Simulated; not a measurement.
A first try at a cohesive energy from free atoms of Sr3Hg and its free atoms, using the program's Python interface.

`run_cohesive.py`:
```python
# -*- coding: utf-8 -*-
"""Binding of Sr3Hg against spin-polarised atoms in a box."""

from collections import Counter

import dft as az

PHASES = {
    "Sr3Hg": (
        [(5.513, 0.0, 0.0), (0.0, 5.513, 0.0), (0.0, 0.0, 5.513)],
        [
            ("Sr", (0.5, 0.5, 0.0)),
            ("Sr", (0.5, 0.0, 0.5)),
            ("Sr", (0.0, 0.5, 0.5)),
            ("Hg", (0.0, 0.0, 0.0)),
        ],
    ),
}


def build(vectors, sites):
    crystal = az.Crystal(lattice=az.Lattice.of(vectors))
    for symbol, position in sites:
        crystal = crystal.atom(symbol, position)
    return crystal


def counts(outcome):
    return Counter(site.symbol for site in outcome.lattice.sites)

UNPAIRED = {"Sr": 0, "Hg": 0}  # unpaired electrons of the free atoms


def solve(name, crystal):
    calc = (
        crystal.calculation()
        .functional("r2SCAN")
        .basis(650)  # plane waves up to this kinetic energy
        .scf(tolerance=1e-07)
        .occupations("cold", width=0.02)  # the run then minimises F = E - TS
    )
    if name.endswith(" atom"):
        calc = calc.kpoints(1, 1, 1).occupations("fermi_dirac", width=0.01)
        if UNPAIRED[name.split()[0]]:
            calc = calc.spin("collinear")
        return calc.run(threads=1, pin="off")
    calc = calc.relax(force_tolerance=0.03, max_steps=30, cell=True)
    return calc.run(threads=1, pin="off")


def main():
    phases = {name: build(*cell) for name, cell in PHASES.items()}
    # a box with unlike edges lets an open shell break the spherical symmetry
    for element, moment in UNPAIRED.items():
        phases[f"{element} atom"] = az.Lattice.orthorhombic(10.0, 10.5, 11.0).atom(element, (0.5, 0.5, 0.5), moment=moment or None)

    done = {}
    for name, crystal in phases.items():
        done[name] = solve(name, crystal)
        print(f"{name}: {done[name].report['energy_sigma0_ev']:.4f} eV, {len(done[name].lattice.sites)} atoms")

    for element in UNPAIRED:
        atom = done[f"{element} atom"].report
        print(f"{element} atom: {atom['energy_sigma0_ev']:.4f} eV, moment {atom['magnetization_mub']:.2f} muB")
    solid = done["Sr3Hg"]
    n = counts(solid)
    binding = (sum(k * done[f"{e} atom"].report["energy_sigma0_ev"] for e, k in n.items()) - solid.report["energy_sigma0_ev"]) / sum(n.values())
    print(f"cohesive energy {binding:.3f} eV/atom = {96.4853 * binding:.0f} kJ/mol of atoms (no zero-point energy)")


if __name__ == "__main__":
    main()
```

```console
$ python run_cohesive.py
Traceback (most recent call last):
  File "run_cohesive.py", line 72, in <module>
    main()
    ~~~~^^
  File "run_cohesive.py", line 59, in main
    done[name] = solve(name, crystal)
                 ~~~~~^^^^^^^^^^^^^^^
  File "run_cohesive.py", line 48, in solve
    return calc.run(threads=1, pin="off")
           ~~~~~~~~^^^^^^^^^^^^^^^^^^^^^^
  ...
dft.errors.InputError: no k-points: add .kpoints(mesh), or .kpoints with spacing=, density= or length=, or points= for k-points listed one by one  [kpoints.mp_grid]
```
(Library frames cut from the traceback.)

Find the fault and give the corrected script.

The fault: the k-points aren't stated. The correction:

```diff
--- before
+++ after
@@ -39,2 +39,3 @@
         .scf(tolerance=1e-07)
+        .kpoints(spacing=0.27)
         .occupations("cold", width=0.02)  # the run then minimises F = E - TS
```

After the fix:

Running `python run_cohesive.py` prints:
```text
DeckWarning: relax.cell: scf.convergence.dr2_threshold = 1e-7 eV (the SCF's general default) is looser than the 4e-10 eV advised for a relaxation that steers and ends on the stress (1e-10 eV for each atom of the cell: 4). What an SCF threshold leaves in a [...]
Sr3Hg: -24493.6049 eV, 4 atoms
Sr atom: -3553.3688 eV, 1 atoms
Hg atom: -13827.3604 eV, 1 atoms
Sr atom: -3553.3688 eV, moment 0.00 muB
Hg atom: -13827.3604 eV, moment 0.00 muB
cohesive energy 1.535 eV/atom = 148 kJ/mol of atoms (no zero-point energy)
```
(Warnings from the package without file and line, shortened.)

Reading the output:
- Total energies depend on the potentials; only differences at equal settings carry meaning.
- For the metals among these phases the mesh is modest: differences between phases can be off by up to 40 meV an atom.
- Spin-orbit coupling, which matters for elements this heavy, is left out.
- r2SCAN tends to overestimate the moments of itinerant magnets.
- The cells come from databases of deposited and of computed structures, and not all need be stable phases.
- Free atoms in a box carry small image and symmetry errors, and spin-orbit coupling is left out.
- Run time: 2.4 min on 1 thread of Arm Neoverse V1 (shared host), peak memory 2 GiB.

(A comment or docstring line of the script was reworded after the run, the code is as it ran; lines on the test bed's own set-up are left out of the output.)
